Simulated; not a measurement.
# LiAgC2: single points about a listed cell, part 2 of 2

How do energy, forces, pressure and gap of LiAgC2 change under random distortions, further strains and shifts, swapped elements, other functionals? Each case is one self-consistent run.

DFT PBE, scalar-relativistic, plane waves, PAW. Earlier steps stand in the parts before.

### Step 6. One element swapped, cell strained: Li → K

input.yaml

```yaml
crystal:
  lattice:
    - [4.3910239716, 0.0, 0.0]
    - [-2.1955119858, 3.8027383079, 0.0]
    - [0.0, 0.0, 6.1215419987]
  atoms:
    - { symbol: K, position: [0.0, 0.0, 0.5] }
    - { symbol: Ag, position: [0.66666667, 0.33333333, 0.0] }
    - { symbol: C, position: [0.66666667, 0.33333333, 0.616623] }
    - { symbol: C, position: [0.66666667, 0.33333333, 0.383377] }
basis:
  ecutwfc: 420
kpoints:
  mp_grid: { grid: [9, 9, 6] }
hamiltonian:
  xc: pbe
scf:
  occupations: { method: gaussian, width: 0.02 }
output:
  forces: true
  stress: true
  eigenvalues: true
  write_density: true
  write_potential: true
  elf: true
  volumetric_format: npy
```

The run is started by

```
$ dft run input.yaml --threads 1 --pin off --max-ram 1331MiB --backend cpu --events-out ev --progress --plain --runs-dir out
```

Output, cut to the lines that bear on the results:

```text
Warning: RAYON_NUM_THREADS=1 ignored (pool sized by the plan → 1); use --threads N
[...]
Pseudopotentials: kind: paw
Pseudopotential: K, paw, valence charge 9, recommended cutoff 420 eV (normal), K.paw
Pseudopotential: Ag, paw, valence charge 19, recommended cutoff 420 eV (normal), Ag.paw
Pseudopotential: C, paw, valence charge 4, recommended cutoff 420 eV (normal), C.paw
Functional definition: PBE
[...]
Crystal: 4 atoms, lattice volume = 102.217 Å³
Basis set: ecut = 420 eV, 1995 PW (Γ), exchange–correlation on 60×60×90 points (8 copies of the dense FFT grid, shifted against one another)
Bands: 22, of which v1, the nominal top of the filled ones, is band 18 counted from 1 (17 counted from 0)
Symmetry: 12 space group operations
Space group: P-6m2 (ITA 187), of the structure as read, at distance tolerance 4.7e-5 Å
k-points: 48 of 486 (time reversal used)
[...]
SCF iter   1: F=—  HF=-9626.330980 eV  |F-HF|=—  |Δ(HF+E_count)|=         —  Δρ=4.75e-3  dr2=6.69e-2  ethr=1.77e-3  ⟨swp⟩=7.1  Hψ=5003  notcnv=0
[...]
SCF iter   7: F=-9626.316863 eV  HF=-9626.316862 eV  |F-HF|=2.66e-7  |Δ(HF+E_count)|=   5.35e-6  Δρ=8.50e-6  dr2=8.72e-8  ethr=2.78e-10  ⟨swp⟩=8.1  Hψ=8142  notcnv=0
[...]
SCF converged after 7 iterations
Free energy (F): -9626.316863 eV
[...]
E sigma→0 (E₀):  -9626.316863 eV
Fermi energy:    3.775846 eV
[...]
--- Forces (eV/Å), atoms counted from 1 ---
  atom   1  K      0.00000000    -0.00000000     0.00000000
  atom   2  Ag    -0.00000000     0.00000000    -0.00000000
  atom   3  C     -0.00000000    -0.00000000    -6.97106382
  atom   4  C     -0.00000000     0.00000000     6.97106382
[...]
--- Stress (GPa, compression-positive) ---
        8.806161      -0.000000      -0.000000
       -0.000000       8.806161      -0.000000
       -0.000000      -0.000000     -32.457855
  P = ⅓ Tr σ = -4.9485 GPa (-49.485 kbar)
--- Band table (eV; the first three rows and the last of 48) ---
[... band rows left out ...]
[...]
```

It took 27 s on 1 thread of an x86-64 CPU, shared host; peak memory 0.39 GiB.

Density in a lattice plane of the grid's cell (edges 4.39 and 6.12 Å, at 0.333 of the third edge), which holds Ag and C.

Values in e/Å³, 12 rows by 8 columns:
```
 0.06  0.02  0.02  0.12  1.18  7.16  5.03  0.52
 0.04  0.01  0.02  0.06  0.23  0.56  0.45  0.15
 0.04  0.01  0.02  0.06  0.26  0.65  0.53  0.17
 0.06  0.03  0.03  0.10  0.55  1.60  1.30  0.31
 0.08  0.07  0.07  0.13  0.64  1.70  1.44  0.37
 0.10  0.11  0.10  0.13  0.56  1.65  1.29  0.34
 0.08  0.07  0.07  0.13  0.64  1.70  1.44  0.37
 0.06  0.03  0.03  0.10  0.55  1.60  1.30  0.31
 0.04  0.01  0.02  0.06  0.26  0.65  0.53  0.17
 0.04  0.01  0.02  0.06  0.23  0.56  0.45  0.15
 0.06  0.02  0.02  0.12  1.18  7.16  5.03  0.52
 0.08  0.02  0.03  0.19  3.03 17.91 12.68  1.15
```
Columns run along the first of these edges and rows up along the second, over one cell in 8 and 12 even steps from the bottom left corner. Atoms in the plane (fractional): Ag at (0.67, 0.00), C at (0.67, 0.62), C at (0.67, 0.38).

ELF in the same plane.

Ten even steps from '0' (0.01) to '9' (0.86):
```
110001123567876532
100000112345654321
100000111122222111
100000122333333322
100000146899999864
100000258999999985
100000158985358974
000000147873137873
001210037887778863
002210036899999863
001210037887778863
000000147873137873
100000158985358974
100000258999999985
100000146899999864
100000122333333322
100000111122222111
100000112345654321
110001123567876532
210001223578987532
```
Columns run along the first of these edges and rows up along the second, over one cell in 18 and 20 even steps from the bottom left corner. Atoms in the plane (fractional): Ag at (0.67, 0.00), C at (0.67, 0.62), C at (0.67, 0.38).

Both are smooth fields of the valence electrons: close to the nuclei they are not physical.

Maxima of ELF outside the ion cores: 0.90 on the C–Ag line, 0.8 Å from C; 0.83 on the C–C line, 0.7 Å from C.

### Step 7. Variant: hubbard.sites [{species: Ag, l: d, u_eff: 2.0}], hubbard.double_counting fll, occupations.method tetrahedron, width left out

Changes to input.yaml since step 6:

```diff
@@ -16,11 +16,8 @@
   xc: pbe
+  hubbard: { sites: [{ species: Ag, l: d, u_eff: 2.0 }], double_counting: fll }
 scf:
-  occupations: { method: gaussian, width: 0.02 }
+  occupations: { method: tetrahedron }
 output:
   forces: true
+  eigenvalues: true
   stress: true
-  eigenvalues: true
-  write_density: true
-  write_potential: true
-  elf: true
-  volumetric_format: npy
```

The run is started by

```
$ dft run input.yaml --threads 1 --pin off --max-ram 1331MiB --backend cpu --events-out ev --progress --plain --runs-dir out
```

Output, cut to the lines that bear on the results:

```text
Warning: output.forces, output.stress, relax.cell or npt_langevin: where a Kohn–Sham band that disperses or a degenerate level is filled in part under the method tetrahedron, the forces or the stress that this run publishes need not agree with its energy (scf.occupations.method in the [...]
Warning: RAYON_NUM_THREADS=1 ignored (pool sized by the plan → 1); use --threads N
K: projections on atomic orbitals take those of the free atom [Ne] 3s2 3p6 4s1, of charge +0.00 (hamiltonian.pseudopotentials.projection_atoms); the dataset's partial waves leave at most 2.3e-7 of an orbital's norm unspanned inside its sphere
Ag: projections on atomic orbitals take those of the free atom [Ar 3d10] 4s2 4p6 4d10 5s1, of charge +0.00 (hamiltonian.pseudopotentials.projection_atoms); the dataset's partial waves leave at most 1.2e-5 of an orbital's norm unspanned inside its sphere
[...]
SCF iter   9: F=-9626.167851 eV  HF=-9626.167851 eV  |F-HF|=1.48e-7  |Δ(HF+E_count)|=   2.57e-6  Δρ=5.84e-6  dr2=5.87e-8  ethr=2.78e-10  ⟨swp⟩=5.0  Hψ=4039  notcnv=0
[...]
SCF converged after 9 iterations
Stability not checked: this state was not tested for a lower state beside it, because cold or Methfessel-Paxton smearing, or corrected tetrahedra, fill the levels in a way that the test cannot read (fill_not_monotonic; see scf.lower_state_search)
Free energy (F): -9626.167851 eV
[...]
E sigma→0 (E₀):  -9626.167851 eV
Fermi energy:    2.627689 eV
[...]
--- Forces (eV/Å), atoms counted from 1 ---
  atom   1  K      0.00000000    -0.00000000     0.00000000
  atom   2  Ag     0.00000000     0.00000000    -0.00000000
  atom   3  C      0.00000000    -0.00000000    -7.13819908
  atom   4  C      0.00000000     0.00000000     7.13819908
[...]
--- Stress (GPa, compression-positive) ---
        8.832970      -0.000000      -0.000000
       -0.000000       8.832970      -0.000000
       -0.000000      -0.000000     -31.296478
  P = ⅓ Tr σ = -4.5435 GPa (-45.435 kbar)
--- Band table (eV; the first three rows and the last of 48) ---
[... band rows left out ...]
[...]
Occupation matrices written to <dir>
```

It took 31 s on 1 thread of an x86-64 CPU, shared host; peak memory 0.45 GiB.

```tsv
run	ending	energy change	pressure (GPa)	gap (eV)	force (eV/Å)	cycles	time
step 6	converged	0	-4.9	2.20	6.97	7	27 s
variant	converged	+37.3 meV/atom (σ→0) (U changed: no physical gain or loss)	-4.5	2.26	7.14	9	31 s
```

Changing the Hubbard U and smearing moves the energy by +37.3 meV/atom (σ→0 values), and the pressure goes from -4.9 to -4.5 GPa, the gap on the mesh goes from 2.20 to 2.26 eV and the largest force goes from 6.97 to 7.14 eV/Å. The U term adds an energy of its own, so the shift says nothing about which run is better.

### Step 8. Another functional, on a distorted cell: r2SCAN

What differs from the listed cell: strain xx, yy, zz, yz, xz, xy = +2.3, +2.3, -3.7, +0.0, +0.0, +0.0 %; atoms moved by 0.15 Å root mean square, at most 0.21 Å.

input.yaml

```yaml
crystal:
  lattice:
    - [3.9299625949, 0.0, 0.0]
    - [-1.9649812974, 3.403447443, 0.0]
    - [0.0, 0.0, 5.157438948]
  atoms:
    - { symbol: Li, position: [0.0, 0.0, 0.5] }
    - { symbol: Ag, position: [0.66666667, 0.33333333, 0.0] }
    - { symbol: C, position: [0.66666667, 0.33333333, 0.6562324168] }
    - { symbol: C, position: [0.66666667, 0.33333333, 0.3437675832] }
basis:
  ecutwfc: 500
kpoints:
  mp_grid: { grid: [9, 9, 6] }
hamiltonian:
  xc: r2scan
scf:
  occupations: { method: gaussian, width: 0.02 }
output:
  forces: true
  stress: true
  eigenvalues: true
  populations: true
```

The run is started by

```
$ dft run input.yaml --threads 1 --pin off --max-ram 1331MiB --backend cpu --events-out ev --progress --plain --runs-dir out
```

Output, cut to the lines that bear on the results:

```text
Warning: RAYON_NUM_THREADS=1 ignored (pool sized by the plan → 1); use --threads N
[...]
[... 1 set-up line as earlier in the session ...]
Pseudopotential: Li, paw, valence charge 3, recommended cutoff 500 eV (meta_gga), Li.paw
Pseudopotential: Ag, paw, valence charge 19, recommended cutoff 500 eV (meta_gga), Ag.paw
Pseudopotential: C, paw, valence charge 4, recommended cutoff 500 eV (meta_gga), C.paw
Functional definition: r2SCAN
[...]
Crystal: 4 atoms, lattice volume = 68.983 Å³
Basis set: ecut = 500 eV, 1741 PW (Γ), exchange–correlation on 120×120×160 points (64 copies of the dense FFT grid, shifted against one another)
Bands: 19, of which v1, the nominal top of the filled ones, is band 15 counted from 1 (14 counted from 0)
[... 1 set-up line as earlier in the session ...]
Space group: P-6m2 (ITA 187), of the structure as read, at distance tolerance 4.1e-5 Å
k-points: 48 of 486 (time reversal used)
[...]
Entropy (-TS):   -0.000241 eV (-0.060 meV/atom)
Fermi energy:    4.366043 eV
[...]
--- Forces (eV/Å), atoms counted from 1 ---
  atom   1  Li    -0.00000000     0.00000000     0.00000000
  atom   2  Ag    -0.00000000     0.00000000    -0.00000000
  atom   3  C      0.00000000     0.00000000   -15.71579274
  atom   4  C     -0.00000000     0.00000000    15.71579274
[...]
--- Stress (GPa, compression-positive) ---
       -1.090121       0.000000      -0.000000
        0.000000      -1.090121       0.000000
       -0.000000       0.000000       8.439184
  P = ⅓ Tr σ = 2.0863 GPa (20.863 kbar)
--- Band table (eV; the first three rows and the last of 48) ---
  k-point 0: bands = ["-90.7790", "-53.8680", "-53.1298", "-53.1298", "-42.0881", "-9.0151", "-3.5726", "-2.8679", "-1.2352", "-1.2352", "-0.1250", "-0.1250", "1.2899", "2.8955", "2.8955", "9.0059", "9.0059", "11.2020", "12.0590"]
[...]
--- Löwdin populations: 4 sites ---
  site symbol       q [e]
     0     Li      2.3050
     1     Ag     18.2862
     2      C      4.6493
     3      C      4.6493
  spilling = 0.003673 (of n_electrons = 30.000000)
```

Run time: 33 s. Hardware: 1 thread of an x86-64 CPU, shared host; peak memory 0.55 GiB.

Site by site:

```tsv
atom	Löwdin electrons
Li1	2.30
Ag2	18.29
C3	4.65
C4	4.65
```

### Step 9. All points side by side

The summary covers parts 1 to 2.

```
step                                             case  energy (meV/atom)  pressure (GPa)  largest force (eV/Å)  gap on the mesh (eV)
   2                  a change within the space group               +0.0            17.9                  8.28                  0.89
   4           random moves and strain, cell strained              +86.1           -10.2                 10.35                  0.80
   6       one element swapped, cell strained: Li → K                n/a            -4.9                  6.97                  2.20
   8  another functional, on a distorted cell: r2SCAN                n/a             2.1                 15.72                  0.00
```

Energies are counted from step 2, with the smearing taken to zero. Other atoms or functionals have another zero of energy (n/a). A gap of 0.00 means none on the mesh at this level.

**Reading.** Among the distorted cells of the listed formula and level the largest force, 10.35 eV/Å, acts on C3 in step 4. Among the distorted cells of the listed formula and level the gap runs from 0.80 eV to 0.89 eV. 
